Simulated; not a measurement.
# GeH5 (doublet): one geometry, many settings at distance H1–H2 along a hydrogen transfer = 0.797 Å

What do other methods and options give for GeH5 (doublet) at this geometry, and how long do they take?

Computed with an electronic-structure code, Gaussian basis. Level: the settings change from run to run.

8 further runs of the same task are left out: 7 that didn't finish, 1 set aside as unsound or not needed.

### 1 The geometry

The geometry derives from fragments relaxed apart (PBE0/def2-TZVP) and kept rigid, so it is no stationary point. A hydrogen atom is moved between rigid fragments. No spin-orbit coupling is included. The filled d shell of Ge may be among the frozen orbitals whatever the setting's name suggests; the logs give the count.

6 atoms, charge 0, spin multiplicity 2.

Atoms are counted from 1 here; the program's logs count them from 0.

Bond lengths: H1–H2 0.797 Å, H2–Ge3 1.842 Å, Ge3–H4 1.539 Å, Ge3–H5 1.539 Å, Ge3–H6 1.539 Å. Angles: H1–H2–Ge3 180.0°, H2–Ge3–H4 107.7°, H2–Ge3–H5 107.7°, H2–Ge3–H6 107.7°, H4–Ge3–H5 111.2°, H4–Ge3–H6 111.2°, H5–Ge3–H6 111.2°.

### 2 CASSCF(11,7)/6-31G

in.yaml

```yaml
crystal:
  periodic: [false, false, false]
  atoms:
    - {symbol: H, position_ang: [-2.599100, 0.000000, -0.000001]}
    - {symbol: H, position_ang: [-1.802100, 0.000000, -0.000001]}
    - {symbol: Ge, position_ang: [0.039900, 0.000000, 0.000000]}
    - {symbol: H, position_ang: [0.508568, -1.465915, 0.000000]}
    - {symbol: H, position_ang: [0.508569, 0.732957, -1.269519]}
    - {symbol: H, position_ang: [0.508568, 0.732957, 1.269520]}
basis:
  gaussian: {orbitals: 6-31G, point_charges: [{charge: -1.00, position_ang: [4.511, -0.231, -0.136]}]}
magnetization: {spin_polarized: false, initial_magnetization: 1}
hamiltonian: {pseudopotentials: {relativity: none}}
correlation: {active_space: {window: {electrons: 11, orbitals: 7}}}
accuracy: high
```

Launch:

```sh
> dft run in.yaml --threads 1 --pin off --events-out ev --progress --plain --max-ram 2393MiB
```

The log of the run:

```text
Functional definition: HF
  name "HF"
  cite "Fock, Z. Phys. 61, 126 (1930) doi:10.1007/BF01340294"
  parent pbe
  exchange = exact_x
  correlation = 0
727 factors; integrals over basis functions are off by at most 4.4e-9 eV
mean field evaluation 1: about -56539.3896 eV, gradient 8.5e0 eV
mean field evaluation 2: about -56539.4307 eV, gradient 8.6e0 eV
mean field evaluation 4: about -56539.8642 eV, gradient 1.4e0 eV
mean field evaluation 8: about -56539.8685 eV, gradient 1.1e-3 eV
mean field -56539.86851724 eV, -2077.8018439091 hartree, gradient 1.4e-8 eV, S^2 0.750000; 0 other end points of the search recorded, 0 dependent functions left out
reference -56539.86851724 eV, -2077.8018439091 hartree; 19, 18 occupied and 20, 21 virtual orbitals, 727 factors
state -56540.44057473 eV, -2077.8228666344 hartree
Total energy: -56540.44057473 eV, -2077.8228666344 hartree
```

Run time: 3.7 s. Hardware: 1 thread of Intel Xeon Platinum 8259CL at 2.50GHz, shared host.

From the report: 147 determinants; active occupations 2.00, 2.00, 2.00, 2.00, 1.98, 1.00, 0.02.

### 3 NEVPT4(SD)(3,4)/6-31G*

in.yaml: that of step 2 with these lines changed.

```diff
@@ -10,6 +10,4 @@
 basis:
-  gaussian: {orbitals: 6-31G, point_charges: [{charge: -1.00, position_ang: [4.511, -0.231, -0.136]}]}
+  gaussian: {orbitals: "6-31G*", point_charges: [{charge: -0.50, position_ang: [4.654, -0.868, -0.450]}]}
 magnetization: {spin_polarized: false, initial_magnetization: 1}
-hamiltonian: {pseudopotentials: {relativity: none}}
-correlation: {active_space: {window: {electrons: 11, orbitals: 7}}}
-accuracy: high
+correlation: {method: fic_nevpt4_sd, electrons: outside_noble_gas, active_space: {window: {electrons: 3, orbitals: 4}, states: [{multiplicity: 2, weights: [0.5, 0.5, 1, 1]}], root: 1}}
```

Launched as before.

The log of the run:

```text
Functional definition: HF
  name "HF"
  cite "Fock, Z. Phys. 61, 126 (1930) doi:10.1007/BF01340294"
  parent pbe
  exchange = exact_x
  correlation = 0
818 factors; integrals over basis functions are off by at most 1.5e-7 eV
mean field evaluation 1: about -56540.9311 eV, gradient 8.8e0 eV
mean field evaluation 2: about -56540.9487 eV, gradient 8.8e0 eV
mean field evaluation 4: about -56541.4579 eV, gradient 1.6e0 eV
mean field evaluation 8: about -56541.4633 eV, gradient 8.0e-4 eV
mean field -56541.46330877 eV, -2077.8604514169 hartree, gradient 2.7e-6 eV, S^2 0.750000; 0 other end points of the search recorded, 0 dependent functions left out
reference -56541.46330877 eV, -2077.8604514169 hartree; 19, 18 occupied and 26, 27 virtual orbitals, 818 factors
state -56541.29701723 eV, -2077.8543403155 hartree
state -56535.95230925 eV, -2077.6579259202 hartree
state -56535.83338778 eV, -2077.6535556368 hartree
state -56534.99670655 eV, -2077.6228081687 hartree
state -56541.29701723 eV, -2077.8543403155 hartree; corrected -56544.84498040 eV, -2077.9847255572 hartree
state -56535.95230925 eV, -2077.6579259202 hartree; corrected -56539.38412337 eV, -2077.7840427629 hartree
state -56535.83338778 eV, -2077.6535556368 hartree; corrected -56539.43993853 eV, -2077.7860939322 hartree
state -56534.99670655 eV, -2077.6228081687 hartree; corrected -56538.85826321 eV, -2077.7647177583 hartree
Total energy: -56539.38412337 eV, -2077.7840427629 hartree
```

Wall time 6 s (1 thread of Intel Xeon Platinum 8259CL at 2.50GHz, shared host).

From the report: 24 determinants; active occupations (of the averaged states) 1.65, 0.83, 0.35, 0.17.

### 4 BCCD(T)/cc-pVDZ

in.yaml

```yaml
crystal:
  periodic: [false, false, false]
  atoms:
    - {symbol: H, position_ang: [-2.599100, 0.000000, -0.000001]}
    - {symbol: H, position_ang: [-1.802100, 0.000000, -0.000001]}
    - {symbol: Ge, position_ang: [0.039900, 0.000000, 0.000000]}
    - {symbol: H, position_ang: [0.508568, -1.465915, 0.000000]}
    - {symbol: H, position_ang: [0.508569, 0.732957, -1.269519]}
    - {symbol: H, position_ang: [0.508568, 0.732957, 1.269520]}
basis:
  gaussian: {orbitals: cc-pVDZ}
magnetization: {spin_polarized: true, initial_magnetization: 1}
hamiltonian: {xc: {name: PBE0}, pseudopotentials: {relativity: scalar}}
correlation: {method: bccd_t, electrons: outside_noble_gas}
scf: {omitted_lower_state_checks: [cluster_reference]}
output: {forces: true}
```

Same command.

The log of the run:

```text
Functional definition: PBE0
  name "PBE0"
  cite "Adamo & Barone, J. Chem. Phys. 110, 6158 (1999) doi:10.1063/1.478522"
  cite "Perdew, Burke & Ernzerhof, Phys. Rev. Lett. 77, 3865 (1996) doi:10.1103/PhysRevLett.77.3865"
  parent pbe
  parameter a = 0.25
  parameter kappa = 0.804
  parameter beta = 0.06672455060314922
  exchange = (1 - a)*pbe_x(kappa = kappa, mu = beta*pi^2/3) + a*exact_x
  correlation = pbe_c(beta = beta)
these checks for a lower state are left out or cut short: cluster_reference
541 factors; integrals over basis functions are off by at most 9.5e-4 eV
mean field evaluation 1: about -57054.1460 eV, gradient 5.2e0 eV
mean field evaluation 2: about -57054.1719 eV, gradient 5.1e0 eV
mean field evaluation 4: about -57054.3675 eV, gradient 4.3e-1 eV
mean field evaluation 8: about -57054.3694 eV, gradient 1.0e-2 eV
mean field evaluation 16: about -57054.3694 eV, gradient 6.9e-6 eV
mean field -57054.36942028 eV, -2096.7094033548 hartree, gradient 6.9e-6 eV, S^2 0.754749; 0 other end points of the search recorded, 0 dependent functions left out
14 core orbitals not correlated: weight in the atoms' cores, before any rotation towards them, 0.999 or more for the frozen orbitals, at most 0.000 for the correlated occupied ones
reference -57014.15678294 eV, -2095.2316161894 hartree; 5, 4 occupied and 33, 34 virtual orbitals, 541 factors
second order -3.52705082 eV of doubles, -0.16019487 eV of singles
cycle   1  -4.29110544 eV  change   -6.1e-1 eV  update   5.3e-2
cycle   2  -4.49788142 eV  change   -2.1e-1 eV  update   1.8e-2
cycle   3  -4.51234480 eV  change   -1.4e-2 eV  update   4.8e-3
cycle   4  -4.51287266 eV  change   -5.3e-4 eV  update   2.0e-3
cycle   5  -4.51264633 eV  change    2.3e-4 eV  update   6.9e-4
cycle   6  -4.51270261 eV  change   -5.6e-5 eV  update   2.0e-4
cycle   7  -4.51272024 eV  change   -1.8e-5 eV  update   8.0e-5
cycle   8  -4.51271512 eV  change    5.1e-6 eV  update   3.1e-5
cycle   9  -4.51271028 eV  change    4.8e-6 eV  update   8.9e-6
cycle  10  -4.51271053 eV  change   -2.5e-7 eV  update   2.8e-6
perturbative correction -0.07816320 eV, -0.0028724446 hartree
the calculation of the forces begins
Total energy: -57018.74765666 eV, -2095.4003276871 hartree
Relativity: scalar
Atom 0 at    -2.599100     0.000000    -0.000001 Å, force    -0.983552    -0.000000    -0.000000 eV/Å
Atom 1 at    -1.802100     0.000000    -0.000001 Å, force    -0.551975     0.000000    -0.000000 eV/Å
Atom 2 at     0.039900     0.000000     0.000000 Å, force     1.304076    -0.000004     0.000001 eV/Å
Atom 3 at     0.508568    -1.465915     0.000000 Å, force     0.077150    -0.037865     0.000000 eV/Å
Atom 4 at     0.508569     0.732957    -1.269519 Å, force     0.077151     0.018934    -0.032793 eV/Å
Atom 5 at     0.508568     0.732957     1.269520 Å, force     0.077151     0.018934     0.032794 eV/Å
Dipole moment:    -0.037132     0.000000    -0.000000 e Å
Checks for a lower state left out: cluster_reference
```

It took 7.5 s on 1 thread of Intel Xeon Platinum 8259CL at 2.50GHz, shared host.

From the report: ⟨S²⟩ of the determinant 0.755 (pure doublet: 0.75); correlation -4.5909 eV; largest double amplitude 0.04.

### 5 CCSDT on ROHF/cc-pVDZ

in.yaml: that of step 4 with these lines changed.

```diff
@@ -11,6 +11,5 @@
   gaussian: {orbitals: cc-pVDZ}
-magnetization: {spin_polarized: true, initial_magnetization: 1}
-hamiltonian: {xc: {name: PBE0}, pseudopotentials: {relativity: scalar}}
-correlation: {method: bccd_t, electrons: outside_noble_gas}
-scf: {omitted_lower_state_checks: [cluster_reference]}
+magnetization: {spin_polarized: false, initial_magnetization: 1}
+hamiltonian: {pseudopotentials: {relativity: scalar}}
+correlation: {method: ccsdt, electrons: outside_noble_gas}
 output: {forces: true}
```

Same command.

The log of the run:

```text
Functional definition: HF
  name "HF"
  cite "Fock, Z. Phys. 61, 126 (1930) doi:10.1007/BF01340294"
  parent pbe
  exchange = exact_x
  correlation = 0
1001 factors; integrals over basis functions are off by at most 2.5e-7 eV
mean field evaluation 1: about -57013.8210 eV, gradient 9.0e0 eV
mean field evaluation 2: about -57013.8236 eV, gradient 9.0e0 eV
mean field evaluation 4: about -57014.3825 eV, gradient 5.6e-1 eV
mean field evaluation 8: about -57014.3845 eV, gradient 7.8e-5 eV
mean field evaluation 16: about -57014.3841 eV, gradient 1.5e-1 eV
mean field -57014.38453831 eV, -2095.2399860451 hartree, gradient 2.9e-6 eV, S^2 0.750000; 0 other end points of the search recorded, 0 dependent functions left out
14 core orbitals not correlated: weight in the atoms' cores, before any rotation towards them, 0.999 or more for the frozen orbitals, at most 0.000 for the correlated occupied ones
reference -57014.38453831 eV, -2095.2399860451 hartree; 5, 4 occupied and 33, 34 virtual orbitals, 1001 factors
second order -3.44184459 eV of doubles, -0.06131147 eV of singles
cycle   1  -4.17483844 eV  change   -6.7e-1 eV  update   6.3e-2
cycle   2  -4.50275732 eV  change   -3.3e-1 eV  update   2.6e-2
cycle   3  -4.52034500 eV  change   -1.8e-2 eV  update   7.5e-3
cycle   4  -4.52359461 eV  change   -3.2e-3 eV  update   3.3e-3
cycle   5  -4.52232384 eV  change    1.3e-3 eV  update   9.7e-4
cycle   6  -4.52196981 eV  change    3.5e-4 eV  update   4.0e-4
cycle   7  -4.52225149 eV  change   -2.8e-4 eV  update   1.7e-4
cycle   8  -4.52231344 eV  change   -6.2e-5 eV  update   6.3e-5
cycle   9  -4.52227637 eV  change    3.7e-5 eV  update   2.5e-5
cycle  10  -4.52227110 eV  change    5.3e-6 eV  update   9.9e-6
cycle  11  -4.52227380 eV  change   -2.7e-6 eV  update   4.3e-6
cycle  12  -4.52227390 eV  change   -9.2e-8 eV  update   1.5e-6
cycle  13  -4.52227451 eV  change   -6.1e-7 eV  update   5.6e-7
the calculation of the forces begins
Total energy: -57018.90681282 eV, -2095.4061765680 hartree
Relativity: scalar
Atom 0 at    -2.599100     0.000000    -0.000001 Å, force    -0.993256    -0.000000    -0.000000 eV/Å
Atom 1 at    -1.802100     0.000000    -0.000001 Å, force    -0.525741     0.000000    -0.000000 eV/Å
Atom 2 at     0.039900     0.000000     0.000000 Å, force     1.287425    -0.000004     0.000001 eV/Å
Atom 3 at     0.508568    -1.465915     0.000000 Å, force     0.077190    -0.035252     0.000000 eV/Å
Atom 4 at     0.508569     0.732957    -1.269519 Å, force     0.077191     0.017628    -0.030531 eV/Å
Atom 5 at     0.508568     0.732957     1.269520 Å, force     0.077191     0.017628     0.030531 eV/Å
Dipole moment:    -0.036485     0.000000    -0.000000 e Å
```

Wall time 67 s (1 thread of Intel Xeon Platinum 8259CL at 2.50GHz, shared host); peak memory 0.86 GiB.

From the report: correlation -4.5223 eV; T1 0.018; largest double amplitude 0.04.

### 6 All runs side by side

```tsv
level	correlated	functions	energy (eV)	time
CASSCF(11,7)/6-31G (beside a point charge)		39	-56540.4406	3.7 s
NEVPT4(SD)(3,4)/6-31G* (excited root 1 of an average, beside a point charge)	outside noble gas	45	-56539.3841	6 s
BCCD(T)/cc-pVDZ (on PBE0 orbitals, relativity set)	outside noble gas	52	-57018.7477	7.5 s
CCSDT on ROHF/cc-pVDZ (relativity set)	outside noble gas	52	-57018.9068	67 s
```

### 7 Summary of results

| quantity | value |
| --- | --- |
| runs | 4 |
| quickest | CASSCF(11,7)/6-31G (beside a point charge), 3.7 s |
| slowest | CCSDT on ROHF/cc-pVDZ (relativity set), 67 s |

What this shows: Total energies in different bases, with other cores or another treatment of relativity can't be set against each other. CCSDT on ROHF/cc-pVDZ (relativity set) took 18 times as long as CASSCF(11,7)/6-31G (beside a point charge); the jobs differ in more than the method.
